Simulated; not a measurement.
# Pd: mixing Pd and Rh on one sublattice, part 2 of 4

Do Pd and Rh mix on the Pd sites of Pd? Both end members and a few ordered cells of 6 atoms are relaxed.

DFT PBE, scalar-relativistic, plane waves, PAW.

## 6. End member Pd in the supercell

The input, input.yaml:

```yaml
crystal:
  lattice:
    - [-3.942249753, -1.9711248765, -1.9711248765]
    - [-1.9711248765, -3.942249753, 1.9711248765]
    - [-3.942249753, 1.9711248765, 1.9711248765]
  atoms:
    - { symbol: Pd, position: [0.6666666667, 0.6666666667, 0.0] }
    - { symbol: Pd, position: [0.3333333333, 0.3333333333, 0.0] }
    - { symbol: Pd, position: [0.0, 0.0, 0.0] }
    - { symbol: Pd, position: [0.8333333333, 0.3333333333, 0.5] }
    - { symbol: Pd, position: [0.5, 1.0, 0.5] }
    - { symbol: Pd, position: [0.1666666667, 0.6666666667, 0.5] }
basis:
  ecutwfc: 420
kpoints:
  mp_grid: { grid: [10, 10, 8] }
hamiltonian:
  xc: pbe
scf:
  occupations: { method: gaussian, width: 0.1 }
output:
  forces: true
  stress: true
  eigenvalues: true
relax:
  adjacent_minimum: "off"
  f_tol: 0.015
  max_steps: 60
  cell: { stress_tol: 0.15 }
```

On the command line:

```bash
$ dft run input.yaml --threads 1 --pin off --max-ram 2560MiB --backend cpu --events-out ev --progress --plain --runs-dir out
```

Log:

```text
Warning: RAYON_NUM_THREADS=1 ignored (pool sized by the plan → 1); use --threads N
Engine: dft, aarch64-unknown-linux-gnu
Pseudopotentials: kind: paw
Pseudopotential: Pd, paw, valence charge 18, recommended cutoff 420 eV (normal), Pd.paw
Functional definition: PBE
  parameter kappa = 0.804
  parameter beta = 0.06672455060314922
  exchange = pbe_x(kappa = kappa, mu = beta*pi^2/3)
  correlation = pbe_c(beta = beta)
Crystal: 6 atoms, lattice volume = 91.902 Å³
Basis set: ecut = 420 eV, 1765 PW (Γ), exchange–correlation on 72×72×72 points (8 copies of the dense FFT grid, shifted against one another)
Bands: 65, of which v1, the nominal top of the filled ones, is band 54 counted from 1 (53 counted from 0)
Symmetry: 24 space group operations
Space group: Fm-3m (ITA 225), of the structure as read, at distance tolerance 4.5e-5 Å
k-points: 227 of 800
Non-local potential: Pd, projectors of the file, l = 0: 2, l = 1: 2, l = 2: 2, l = 3: 1
PAW form: soft (Blöchl's): semilocal exchange-correlation on the pseudo side does not see the compensation charge
PAW one-centre angular grid: Pd, 590 points (default); XC on 64 Gauss nodes
Initial density: superposition of atomic densities (neutral atoms: chi_scale 0, normalization atom), corrected by the library's trained network
Initial wavefunctions: pseudopotential atomic-orbital guess
Functional: x = pbe(κ = 0.804, μ = 0.2195149727645171), c = pbe(β = 0.06672455060314922)
SCF iter   1: F=—  HF=-41837.128080 eV  |F-HF|=—  |Δ(HF+E_count)|=         —  Δρ=4.48e-3  dr2=8.15e-3  ethr=1.77e-3  ⟨swp⟩=5.1  Hψ=51927  notcnv=0  defer=445
preconditioner: auto → Kerker (q_TF=auto, 2.803 Å⁻¹)  [metal: Δε(μ)=0.000 eV  Ē_g=8.437 eV  σ=0.100 eV  W_gap=0.00  n_scr=38 (ndim 8)  ℏωp=30.0 eV  f_vac=0.000  D(μ)=15.28/eV (n_scr^D=254)]
SCF iter   2: F=—  HF=-41837.128092 eV  |F-HF|=—  |Δ(HF+E_count)|=   1.17e-5  Δρ=2.26e-3  dr2=1.71e-3  ethr=7.54e-6  ⟨swp⟩=1.1  Hψ=17059  notcnv=0  defer=460
SCF iter   3: F=—  HF=-41837.128483 eV  |F-HF|=—  |Δ(HF+E_count)|=   3.91e-4  Δρ=3.64e-4  dr2=8.18e-5  ethr=1.58e-6  ⟨swp⟩=2.4  Hψ=18854  notcnv=0  defer=460
SCF iter   4: F=—  HF=-41837.128437 eV  |F-HF|=—  |Δ(HF+E_count)|=   4.59e-5  Δρ=8.82e-5  dr2=4.24e-6  ethr=7.57e-8  ⟨swp⟩=2.2  Hψ=19345  notcnv=0  defer=460
SCF iter   5: F=—  HF=-41837.128438 eV  |F-HF|=—  |Δ(HF+E_count)|=   1.30e-6  Δρ=1.58e-5  dr2=1.56e-7  ethr=3.92e-9  ⟨swp⟩=2.3  Hψ=20506  notcnv=0  defer=460
SCF iter   6: F=-41837.128438 eV  HF=-41837.128438 eV  |F-HF|=6.48e-10  |Δ(HF+E_count)|=   5.35e-8  Δρ=4.90e-6  dr2=1.35e-8  ethr=9.26e-11  ⟨swp⟩=8.0  Hψ=49108  notcnv=0
SCF 1 converged in 6 iterations: F = -41837.128438 eV  dr2 = 1.35e-8
relax step   1: F+E_penalty+E_count = -41837.12843809 eV  Δ(F+E_penalty+E_count) = +0.000e0 eV  max|allowed force component| = 1.841e-26 eV/Å  Δτ_max = 0.0000 Å  P = +0.061 GPa  Ω = 91.902 Å³  (6 SCF iters, dr2 threshold 1.00e-7 eV, accepted)
[... 15 lines left out ...]
SCF 2 converged in 7 iterations: F = -41837.128438 eV  dr2 = 4.92e-16
relax step   2: F+E_penalty+E_count = -41837.12843809 eV  Δ(F+E_penalty+E_count) = -1.201e-9 eV  max|allowed force component| = 1.681e-28 eV/Å  Δτ_max = 0.0000 Å  P = +0.061 GPa  Ω = 91.902 Å³  stress off target by 9.39e-2 GPa  SCF on the basis re-selected at this cell (its energy is not comparable with the rows above)  (7 SCF iters)
[... 1 line left out ...]
SCF converged after 7 iterations
Free energy (F): -41837.128438 eV
Harris-Foulkes:  -41837.128438 eV  (|F-HF|=0.00e0)
Internal energy: -41837.051596 eV  (E = F + TS)
E sigma→0 (E₀):  -41837.090017 eV
Entropy (-TS):   -0.076842 eV (-12.807 meV/atom)
Fermi energy:    18.832603 eV
--- Per-component energies (eV) ---
  E_band       = -910.432823
  E_kinetic    = 3078.860420
  E_local      = -10809.990323  (includes V_loc(G=0)·N_el)
  E_nonlocal   = 1303.246643
  E_hartree    = 4380.869158
  E_xc         = -1010.875846
  E_vxc        = -1268.147423  (∫ρ·V_xc dr)
  E_paw        = -22501.194276  (= ΣΔE_a)
  E_vpaw       = -1976.141651  (= ΣTr[D̂ρ^β])
  E_aug_tail   = 0.001195  (compensation charges beyond the density's cutoff)
  E_ewald      = -16277.968566
  E_smearing   = -0.076842  (= −TS)
  E_closure    = -0.000000  (closes the sum)
  Σ components = -41837.128438   (vs F -41837.128438, Δ=0.00e0)
--- Forces (eV/Å), atoms counted from 1 ---
  atom   1  Pd    -0.00000000     0.00000000     0.00000000
  atom   2  Pd    -0.00000000    -0.00000000     0.00000000
  atom   3  Pd     0.00000000    -0.00000000    -0.00000000
  atom   4  Pd    -0.00000000    -0.00000000    -0.00000000
  atom   5  Pd     0.00000000     0.00000000    -0.00000000
  atom   6  Pd     0.00000000     0.00000000     0.00000000
  max |Σ_I F_I| component: 2.01e-28 eV/Å
--- Stress (GPa, compression-positive) ---
        0.036791      -0.003296      -0.003296
       -0.003296       0.073184       0.020323
       -0.003296       0.020323       0.073184
  P = ⅓ Tr σ = 0.0611 GPa (0.611 kbar)
--- Band table (eV; the first three rows and the last of 227) ---
[... 4 lines left out ...]
--- Relaxed structure (1 steps of the walk, 1 accepted, 1 SCFs on fresh bases) ---
  F+E_penalty+E_count = -41837.12843809 eV   max|allowed force component| = 1.681e-28 eV/Å   (the final SCF, on the basis selected at the relaxed cell)
  cell:  # Å, volume = 91.9017 Å³
    - [-3.942249753, -1.9711248765, -1.9711248765]
    - [-1.9711248765, -3.942249753, 1.9711248765]
    - [-3.942249753, 1.9711248765, 1.9711248765]
  atoms:
    - { symbol: Pd, position: [0.6666666666666666, 0.6666666666666666, 0.0] }
    - { symbol: Pd, position: [0.33333333333333337, 0.33333333333333337, -1.4081084332370004e-17] }
    - { symbol: Pd, position: [-0.0, 0.0, 0.0] }
    - { symbol: Pd, position: [0.8333333333333334, 0.3333333333333333, 0.5] }
    - { symbol: Pd, position: [0.49999999999999983, 1.0, 0.4999999999999999] }
    - { symbol: Pd, position: [0.16666666666666652, 0.6666666666666667, 0.49999999999999994] }
```

Wall time 2.6 min (1 thread of Arm Neoverse V1, shared host); peak memory 1 GiB.

Step by step:

```
step  energy from step 1 (eV/cell)  largest force component (eV/Å)  pressure (GPa)  volume (Å³)
   1                        0.0000                          0.0000            0.06        91.90
   2                        0.0000                          0.0000            0.06        91.90
```

Step 1 is the start. Step 2 repeats the geometry before it on a plane-wave basis chosen anew for that cell, so its energy need not be comparable with the rows above.

|  | before | after | change |
| --- | --- | --- | --- |
| a (Å) | 4.828 | 4.828 | 0.0 % |
| b (Å) | 4.828 | 4.828 | 0.0 % |
| c (Å) | 4.828 | 4.828 | 0.0 % |
| volume (Å³/atom) | 15.32 | 15.32 | 0.0 % |
| shortest distance (Å) | 2.788 | 2.788 | 0.0 % |
| space group (0.01 Å) | Fm-3m | Fm-3m | same |

The run keeps the 24 symmetry operations of the start, so it could not have lowered the symmetry.

## 7. End member Rh in the supercell

The input, input.yaml:

```yaml
crystal:
  lattice:
    - [-3.8299561077, -1.9149780539, -1.9149780539]
    - [-1.9149780539, -3.8299561077, 1.9149780539]
    - [-3.8299561077, 1.9149780539, 1.9149780539]
  atoms:
    - { symbol: Rh, position: [0.6666666667, 0.6666666667, 0.0] }
    - { symbol: Rh, position: [0.3333333333, 0.3333333333, 0.0] }
    - { symbol: Rh, position: [0.0, 0.0, 0.0] }
    - { symbol: Rh, position: [0.8333333333, 0.3333333333, 0.5] }
    - { symbol: Rh, position: [0.5, 1.0, 0.5] }
    - { symbol: Rh, position: [0.1666666667, 0.6666666667, 0.5] }
basis:
  ecutwfc: 420
kpoints:
  mp_grid: { grid: [10, 10, 8] }
hamiltonian:
  xc: pbe
scf:
  occupations: { method: gaussian, width: 0.1 }
output:
  forces: true
  stress: true
  eigenvalues: true
relax:
  adjacent_minimum: "off"
  f_tol: 0.015
  max_steps: 60
  cell: { stress_tol: 0.15 }
```

On the command line:

```bash
$ dft run input.yaml --threads 1 --pin off --max-ram 2560MiB --backend cpu --events-out ev --progress --plain --runs-dir out
```

Log, shortened:

```text
Warning: RAYON_NUM_THREADS=1 ignored (pool sized by the plan → 1); use --threads N
[...]
[... 3 set-up lines as earlier in the session ...]
[...]
Crystal: 6 atoms, lattice volume = 84.270 Å³
Basis set: ecut = 420 eV, 1627 PW (Γ), exchange–correlation on 64×64×64 points (8 copies of the dense FFT grid, shifted against one another)
[...]
    - [-3.8299561077, 1.9149780539333334, 1.9149780538666668]
  atoms:
    - { symbol: Rh, position: [0.6666666666666666, 0.6666666666666667, 1.390843178756803e-17] }
    - { symbol: Rh, position: [0.33333333333333337, 0.3333333333333333, -7.5397233753648e-18] }
    - { symbol: Rh, position: [-0.0, 0.0, 0.0] }
    - { symbol: Rh, position: [0.8333333333333333, 0.3333333333333333, 0.4999999999999999] }
    - { symbol: Rh, position: [0.49999999999999994, 1.0, 0.5] }
    - { symbol: Rh, position: [0.16666666666666657, 0.6666666666666666, 0.5] }
```

It took 2.3 min on 1 thread of Arm Neoverse V1, shared host; peak memory 0.95 GiB.

The steps of the relaxation:

| step | E - E(step 1) (eV/cell) | largest force component (eV/Å) | pressure (GPa) | volume (Å³) |
| --- | --- | --- | --- | --- |
| 1 | 0.0000 | 0.0000 | -0.02 | 84.27 |
| 2 | 0.0000 | 0.0000 | -0.02 | 84.27 |

Step 1 is the start. Step 2 repeats the geometry before it on a plane-wave basis chosen anew for that cell, so its energy need not be comparable with the rows above.

|  | before | after | change |
| --- | --- | --- | --- |
| a (Å) | 4.691 | 4.691 | 0.0 % |
| b (Å) | 4.691 | 4.691 | 0.0 % |
| c (Å) | 4.691 | 4.691 | 0.0 % |
| volume (Å³/atom) | 14.04 | 14.04 | 0.0 % |
| shortest distance (Å) | 2.708 | 2.708 | 0.0 % |
| space group (0.01 Å) | Fm-3m | Fm-3m | same |

Forces and stress were held to the start's 24 operations: a distortion of lower symmetry was not tested.

## 8. x = 0.500: Rh on atoms 1 3 6

The input, input.yaml:

```yaml
crystal:
  lattice:
    - [-3.8861029304, -1.9430514652, -1.9430514652]
    - [-1.9430514652, -3.8861029304, 1.9430514652]
    - [-3.8861029304, 1.9430514652, 1.9430514652]
  atoms:
    - { symbol: Rh, position: [0.6666666667, 0.6666666667, 0.0] }
    - { symbol: Pd, position: [0.3333333333, 0.3333333333, 0.0] }
    - { symbol: Rh, position: [0.0, 0.0, 0.0] }
    - { symbol: Pd, position: [0.8333333333, 0.3333333333, 0.5] }
    - { symbol: Pd, position: [0.5, 1.0, 0.5] }
    - { symbol: Rh, position: [0.1666666667, 0.6666666667, 0.5] }
basis:
  ecutwfc: 420
kpoints:
  mp_grid: { grid: [10, 10, 8] }
hamiltonian:
  xc: pbe
scf:
  occupations: { method: gaussian, width: 0.1 }
output:
  forces: true
  stress: true
  eigenvalues: true
relax:
  adjacent_minimum: "off"
  f_tol: 0.015
  max_steps: 60
  cell: { stress_tol: 0.15 }
```

On the command line:

```bash
$ dft run input.yaml --threads 1 --pin off --max-ram 2560MiB --backend cpu --events-out ev --progress --plain --runs-dir out
```

Log:

```text
Warning: RAYON_NUM_THREADS=1 ignored (pool sized by the plan → 1); use --threads N
[... 9 set-up lines as earlier in the session ...]
Crystal: 6 atoms, lattice volume = 88.031 Å³
Basis set: ecut = 420 eV, 1687 PW (Γ), exchange–correlation on 64×64×64 points (8 copies of the dense FFT grid, shifted against one another)
Bands: 63, of which v1, the nominal top of the filled ones, is band 53 counted from 1 (52 counted from 0)
Symmetry: 2 space group operations
Space group: C2 (ITA 5), of the structure as read, at distance tolerance 4.4e-5 Å
k-points: 227 of 800 (time reversal used)
[... 8 set-up lines as earlier in the session ...]
SCF iter   1: F=—  HF=-40126.685731 eV  |F-HF|=—  |Δ(HF+E_count)|=         —  Δρ=7.76e-3  dr2=5.05e-2  ethr=1.77e-3  ⟨swp⟩=5.3  Hψ=50081  notcnv=0  defer=219
preconditioner: auto → Kerker (q_TF=auto, 2.810 Å⁻¹)  [metal: Δε(μ)=0.001 eV  Ē_g=7.163 eV  σ=0.100 eV  W_gap=0.00  n_scr=38 (ndim 8)  ℏωp=29.9 eV  f_vac=0.000  D(μ)=12.94/eV (n_scr^D=188)]
SCF iter   2: F=—  HF=-40126.682544 eV  |F-HF|=—  |Δ(HF+E_count)|=   3.19e-3  Δρ=3.66e-3  dr2=1.19e-2  ethr=4.81e-5  ⟨swp⟩=1.1  Hψ=16598  notcnv=0  defer=238
SCF iter   3: F=—  HF=-40126.682001 eV  |F-HF|=—  |Δ(HF+E_count)|=   5.42e-4  Δρ=5.40e-4  dr2=4.66e-4  ethr=1.13e-5  ⟨swp⟩=1.0  Hψ=13655  notcnv=0  defer=238
SCF iter   4: F=—  HF=-40126.681971 eV  |F-HF|=—  |Δ(HF+E_count)|=   3.02e-5  Δρ=1.48e-4  dr2=1.45e-5  ethr=4.44e-7  ⟨swp⟩=1.2  Hψ=13731  notcnv=0  defer=238
SCF iter   5: F=—  HF=-40126.682033 eV  |F-HF|=—  |Δ(HF+E_count)|=   6.22e-5  Δρ=4.47e-5  dr2=2.81e-6  ethr=1.38e-8  ⟨swp⟩=2.4  Hψ=21837  notcnv=0  defer=238
SCF iter   6: F=—  HF=-40126.682033 eV  |F-HF|=—  |Δ(HF+E_count)|=   3.14e-7  Δρ=1.35e-5  dr2=1.55e-7  ethr=2.68e-9  ⟨swp⟩=2.5  Hψ=24203  notcnv=0  defer=238
SCF iter   7: F=-40126.682033 eV  HF=-40126.682033 eV  |F-HF|=1.04e-8  |Δ(HF+E_count)|=   1.54e-8  Δρ=4.42e-6  dr2=1.68e-8  ethr=9.52e-11  ⟨swp⟩=8.5  Hψ=47207  notcnv=0
SCF 1 converged in 7 iterations: F = -40126.682033 eV  dr2 = 1.68e-8
relax step   1: F+E_penalty+E_count = -40126.68203279 eV  Δ(F+E_penalty+E_count) = +0.000e0 eV  max|allowed force component| = 2.260e-1 eV/Å  Δτ_max = 0.0000 Å  P = -0.259 GPa  Ω = 88.031 Å³  (7 SCF iters, dr2 threshold 1.00e-7 eV, accepted)
[... 12 lines left out ...]
relax step   2: F+E_penalty+E_count = -40126.69355858 eV  Δ(F+E_penalty+E_count) = -1.153e-2 eV  max|allowed force component| = 2.457e-2 eV/Å  Δτ_max = 0.0353 Å  P = +0.349 GPa  Ω = 87.814 Å³  energy of the carried Pulay correction = +1.112e-4 eV  (6 SCF iters, dr2 threshold 6.00e-7 eV, accepted)
[... 12 lines left out ...]
relax step   3: F+E_penalty+E_count = -40126.69388106 eV  Δ(F+E_penalty+E_count) = -3.225e-4 eV  max|allowed force component| = 4.194e-3 eV/Å  Δτ_max = 0.0021 Å  P = -0.223 GPa  Ω = 88.049 Å³  energy of the carried Pulay correction = -9.161e-6 eV  (6 SCF iters, dr2 threshold 6.00e-7 eV, accepted)
[... 12 lines left out ...]
relax step   4: F+E_penalty+E_count = -40126.69400175 eV  Δ(F+E_penalty+E_count) = -1.207e-4 eV  max|allowed force component| = 2.274e-3 eV/Å  Δτ_max = 0.0006 Å  P = +0.015 GPa  Ω = 87.948 Å³  energy of the carried Pulay correction = +4.243e-5 eV  (6 SCF iters, dr2 threshold 1.45e-7 eV, accepted)
[... 15 lines left out ...]
relax step   5: F+E_penalty+E_count = -40126.69395719 eV  Δ(F+E_penalty+E_count) = +4.456e-5 eV  max|allowed force component| = 2.265e-3 eV/Å  Δτ_max = 0.0000 Å  P = +0.015 GPa  Ω = 87.948 Å³  stress off target by 2.87e-2 GPa  SCF on the basis re-selected at this cell (its energy is not comparable with the rows above)  (7 SCF iters)
basis re-selected at this cell: Δ(F+E_penalty+E_count) = +4.456e-5 eV, ΔP = +0.001 GPa vs the last step (what re-selecting the basis moved, of the pressure what is left beyond the Pulay correction that the steps carried, after the strain that the cell walked since its last selection, with what the two solves' SCF thresholds leave and, on support functions, any second-order correction that the steps lacked; it is no measure of the basis error at this ecutwfc). This SCF's stress stands 2.87e-2 GPa from its target on what of the cell is left free (relax.cell.stress_tol is 1.50e-1 GPa) and its largest allowed force component is 2.26e-3 eV/Å (relax.f_tol is 1.50e-2 eV/Å): within both
SCF converged after 7 iterations
Free energy (F): -40126.693957 eV
Harris-Foulkes:  -40126.693957 eV  (|F-HF|=7.28e-12)
Internal energy: -40126.629003 eV  (E = F + TS)
E sigma→0 (E₀):  -40126.661480 eV
Entropy (-TS):   -0.064954 eV (-10.826 meV/atom)
Fermi energy:    20.388895 eV
--- Per-component energies (eV) ---
  E_band       = -736.881388
  E_kinetic    = 3256.689125
  E_local      = -10157.753816  (includes V_loc(G=0)·N_el)
  E_nonlocal   = 1715.854842
  E_hartree    = 3859.161648
  E_xc         = -1170.517910
  E_vxc        = -1468.950155  (∫ρ·V_xc dr)
  E_paw        = -22011.010151  (= ΣΔE_a)
  E_vpaw       = -1801.048038  (= ΣTr[D̂ρ^β])
  E_aug_tail   = 0.003356  (compensation charges beyond the density's cutoff)
  E_ewald      = -15619.056098
  E_smearing   = -0.064954  (= −TS)
  E_closure    = -0.000000  (closes the sum)
  Σ components = -40126.693957   (vs F -40126.693957, Δ=0.00e0)
--- Forces (eV/Å), atoms counted from 1 ---
  atom   1  Rh     0.00000000    -0.00115014     0.00115014
  atom   2  Pd    -0.00000000    -0.00105020     0.00105020
  atom   3  Rh    -0.00000000     0.00226452    -0.00226452
  atom   4  Pd     0.00000000    -0.00058858     0.00058858
  atom   5  Pd    -0.00000000     0.00164527    -0.00164527
  atom   6  Rh     0.00000000    -0.00112085     0.00112085
  max |Σ_I F_I| component: 1.51e-8 eV/Å
--- Stress (GPa, compression-positive) ---
        0.012972      -0.001855      -0.001855
       -0.001855       0.016698       0.011593
       -0.001855       0.011593       0.016698
  P = ⅓ Tr σ = 0.0155 GPa (0.155 kbar)
--- Band table (eV; the first three rows and the last of 227) ---
  k-point 0: bands = ["-64.1342", "-64.1006", "-64.0955", "-58.0923", "-58.0077", "-57.9881", "-29.9380", "-29.9246", "-29.9176", "-29.8889", "-29.8658", "-29.7953", "-29.7641", "-29.7525", "-29.6714", "-26.1619", "-26.0530", "-26.0135", "-25.9451", "-25.8374", "-25.8271", "-25.8201", "-25.8126", "-25.7362", "12.9444", "14.8014", "15.7329", "15.8349", "16.0424", "16.2206", "16.3294", "16.3599", "16.4599", "16.6234", "17.0571", "17.1750", "17.2800", "17.3477", "17.4172", "17.5132", "17.5587", "17.6648", "17.8776", "18.6536", "18.6620", "19.0676", "19.0686", "19.3121", "19.5299", "19.6686", "20.0766", "20.3510", "20.4905", "20.5636", "20.8741", "21.1967", "26.3783", "26.4944", "26.7661", "27.0581", "27.8471", "27.9826", "28.4291"]
[... 3 lines left out ...]
--- Relaxed structure (4 steps of the walk, 4 accepted, 1 SCFs on fresh bases) ---
  F+E_penalty+E_count = -40126.69395719 eV   max|allowed force component| = 2.265e-3 eV/Å   (the final SCF, on the basis selected at the relaxed cell)
  cell:  # Å, volume = 87.9478 Å³
    - [-3.874083629612411, -1.947399641759488, -1.947399641759488]
    - [-1.9370418148062054, -3.8905067218962963, 1.9431070801368084]
    - [-3.871894994440579, 1.9452110065876558, 1.9452110065876556]
  atoms:
    - { symbol: Rh, position: [0.6676644079790766, 0.6646711840418472, -9.410874857174178e-17] }
    - { symbol: Pd, position: [0.3325186618860434, 0.33496267622791326, -3.973600962159374e-17] }
    - { symbol: Rh, position: [0.004066747916495902, -0.008133495832991802, 0.0] }
    - { symbol: Pd, position: [0.8327976730565995, 0.3344046538868013, 0.5000000000000002] }
    - { symbol: Pd, position: [0.5002375970705955, 0.9995248058588093, 0.5] }
    - { symbol: Rh, position: [0.1627149120911895, 0.674570175817621, 0.5] }
```

It took 10 min on 1 thread of Arm Neoverse V1, shared host; peak memory 1 GiB.

Step by step:

```
step  energy from step 1 (eV/cell)  largest force component (eV/Å)  pressure (GPa)  volume (Å³)
   1                        0.0000                          0.2260           -0.26        88.03
   2                       -0.0115                          0.0246            0.35        87.81
   3                       -0.0118                          0.0042           -0.22        88.05
   4                       -0.0120                          0.0023            0.01        87.95
   5                       -0.0119                          0.0023            0.02        87.95
```

Step 1 is the start. Step 5 repeats the geometry before it on a plane-wave basis chosen anew for that cell, so its energy need not be comparable with the rows above.

Lengths and angles in the start's conventional setting:

|  | before | after | change |
| --- | --- | --- | --- |
| a (Å) | 4.759 | 4.753 | -0.1 % |
| b (Å) | 8.244 | 8.250 | +0.1 % |
| c (Å) | 4.759 | 4.750 | -0.2 % |
| β (°) | 109.47 | 109.20 | -0.2 % |
| volume (Å³/atom) | 14.67 | 14.66 | -0.1 % |
| shortest distance (Å) | 2.748 | 2.710 | -1.4 % |
| space group (0.01 Å) | C2 | C2 | same |

The run keeps the 2 symmetry operations of the start, so it could not have lowered the symmetry.

## 9. Changing settings: occupations.method cold, occupations.width 0.01

The input, input.yaml:

```yaml
crystal:
  lattice:
    - [-3.8740836296, -1.9473996418, -1.9473996418]
    - [-1.9370418148, -3.8905067219, 1.9431070801]
    - [-3.8718949944, 1.9452110066, 1.9452110066]
  atoms:
    - { symbol: Rh, position: [0.667664408, 0.664671184, 0.0] }
    - { symbol: Pd, position: [0.3325186619, 0.3349626762, 0.0] }
    - { symbol: Rh, position: [0.0040667479, -0.0081334958, 0.0] }
    - { symbol: Pd, position: [0.8327976731, 0.3344046539, 0.5] }
    - { symbol: Pd, position: [0.5002375971, 0.9995248059, 0.5] }
    - { symbol: Rh, position: [0.1627149121, 0.6745701758, 0.5] }
basis:
  ecutwfc: 420
kpoints:
  mp_grid: { grid: [10, 10, 8] }
hamiltonian:
  xc: pbe
scf:
  occupations: { method: cold, width: 0.01 }
output:
  forces: true
  eigenvalues: true
  stress: true
```

On the command line:

```bash
$ dft run input.yaml --threads 1 --pin off --max-ram 2560MiB --backend cpu --events-out ev --progress --plain --runs-dir out
```

Log, shortened:

```text
Warning: RAYON_NUM_THREADS=1 ignored (pool sized by the plan → 1); use --threads N
[...]
[... 4 set-up lines as earlier in the session ...]
[...]
Crystal: 6 atoms, lattice volume = 87.948 Å³
[...]
  atom   3  Rh     0.00000000     0.00252918    -0.00252918
  atom   4  Pd     0.00000000     0.00175507    -0.00175507
  atom   5  Pd     0.00000000    -0.00026800     0.00026800
  atom   6  Rh     0.00000000    -0.00046311     0.00046311
[...]
--- Stress (GPa, compression-positive) ---
       -0.150403      -0.049283      -0.049283
       -0.049283      -0.061131       0.056827
       -0.049283       0.056827      -0.061131
  P = ⅓ Tr σ = -0.0909 GPa (-0.909 kbar)
--- Band table (eV; the first three rows and the last of 227) ---
[...]
```

Wall time 98 s (1 thread of Arm Neoverse V1, shared host); peak memory 0.98 GiB.

| run | ending | energy change | pressure (GPa) | gap (eV) | force (eV/Å) | cycles | time |
| --- | --- | --- | --- | --- | --- | --- | --- |
| step 8 | converged | 0 | 0.0 | 0.00 | 0.00 | - | 10 min |
| variant | converged | +0.2 meV/atom (σ→0) | -0.1 | 0.00 | 0.00 | 7 | 98 s |

Changing the smearing leaves the energy as it was (+0.2 meV/atom).

(Part 2 of 4 ends here.)
